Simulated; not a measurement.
A first try at a convergence test of the plane-wave cutoff of MgTiF4, space group P4/mmm, using the program, Python API.

Script `ecut.py`:
```python
'''Convergence of MgTiF4 with the plane-wave cutoff.'''

from dataclasses import dataclass

import dft as az
import matplotlib.pyplot as plt


@dataclass(frozen=True)
class RunConfig:
    functional: str = 'PBE'
    mesh: tuple[int, ...] = (7, 7, 5)
    occupations: str = 'smearing'


cfg = RunConfig()


def main() -> None:
    lattice = az.Lattice.of(
        (3.603038, 0.0, 0.0),
        (0.0, 3.603038, 0.0),
        (0.0, 0.0, 5.113374),
    )
    sites = [
        ('Mg', (0.0, 0.0, 0.5)),
        ('Ti', (0.5, 0.5, 0.0)),
        ('F', (0.5, 0.0, 0.255209)),
        ('F', (0.5, 0.0, 0.744791)),
        ('F', (0.0, 0.5, 0.744791)),
        ('F', (0.0, 0.5, 0.255209)),
    ]
    crystal = az.Crystal(lattice=lattice)
    for symbol, position in sites:
        crystal = crystal.atom(symbol, position)

    setup = crystal.calculation()
    setup = setup.functional(cfg.functional)
    setup = setup.kpoints(*cfg.mesh)
    setup = setup.occupations(cfg.occupations)

    rows = []
    for value in [300, 350, 400, 450, 500, 550]:
        report = setup.basis(value).run().report
        rows.append((value, report['free_energy_ev'] / len(report['lattice']['sites']), report['n_iterations'], report['n_pw']))

    print(' cutoff (eV)   F/atom (eV)    iterations   plane waves')
    for row in rows:
        print(f'{str(row[0]):>12s}  {row[1]:12.5f}  {row[2]:12d}  {row[3]:12d}')

    # the last row is the reference
    for row in rows[:-1]:
        shift = 1000 * (row[1] - rows[-1][1])
        print(f'{row[0]}: {shift:+.2f} meV/atom' + ('  (within 5 meV)' if abs(shift) < 5 else ''))
    plt.figure(figsize=(4.5, 3))
    plt.plot([str(row[0]) for row in rows], [1000 * (row[1] - rows[-1][1]) for row in rows], 'o-')
    plt.xlabel('cutoff (eV)')
    plt.ylabel('F - F(last) (meV/atom)')
    plt.tight_layout()
    plt.savefig('ecut.png', dpi=100)


if __name__ == '__main__':
    main()
```

```console
$ python ecut.py
Traceback (most recent call last):
  File "ecut.py", line 64, in <module>
    main()
    ~~~~^^
  File "ecut.py", line 40, in main
    setup = setup.occupations(cfg.occupations)
  ...
dft.errors.InputError: .occupations('smearing'): not one of fermi_dirac, gaussian, methfessel_paxton, cold, fixed, tetrahedron, tetrahedron_uncorrected, explicit  [scf.occupations.method]
```
(Library frames cut from the traceback.)

Why does it end like this?

The fault: the smearing's name isn't one that the program knows. The change:

```diff
--- before
+++ after
@@ -12,3 +12,4 @@
     mesh: tuple[int, ...] = (7, 7, 5)
-    occupations: str = 'smearing'
+    occupations: str = 'methfessel_paxton'
+    smearing_width: float = 0.1
 
@@ -39,3 +40,3 @@
     setup = setup.kpoints(*cfg.mesh)
-    setup = setup.occupations(cfg.occupations)
+    setup = setup.occupations(cfg.occupations, width=cfg.smearing_width)
```

With that change:

```console
$ python ecut.py
DeckWarning: basis.ecutwfc = 300 eV is below the records' recommended 420 eV, and the density's cutoff is lower with it unless basis.ecutrho_ratio is high enough to keep the records' density cutoff: compare with a run at a higher cutoff
DeckWarning: basis.ecutwfc = 350 eV is below the records' recommended 420 eV, and the density's cutoff is lower with it unless basis.ecutrho_ratio is high enough to keep the records' density cutoff: compare with a run at a higher cutoff
DeckWarning: basis.ecutwfc = 400 eV is below the records' recommended 420 eV, and the density's cutoff is lower with it unless basis.ecutrho_ratio is high enough to keep the records' density cutoff: compare with a run at a higher cutoff
 cutoff (eV)   F/atom (eV)    iterations   plane waves
         300   -1276.73130            10           783
         350   -1277.10504             9           999
         400   -1277.17434             9          1229
         450   -1277.18318             9          1449
         500   -1277.18367             9          1715
         550   -1277.18402             9          1923
300: +452.73 meV/atom
350: +78.98 meV/atom
400: +9.69 meV/atom
450: +0.84 meV/atom  (within 5 meV)
500: +0.36 meV/atom  (within 5 meV)
```
(Warnings from the package without file and line.)

Caveats:
- Spin is left out of this run.
- The mesh is modest for a metal, so energies can be off by several to tens of meV an atom and pressures by half a GPa or more; differences at equal mesh fare better.
- This cell is a computed structure, which may not be the phase found in nature.
- Shifts are counted from the last row, which is itself no proven limit.
- Hardware and time: 20 s on 1 thread of Arm Neoverse V2, on a shared host, peak memory 0.48 GiB.
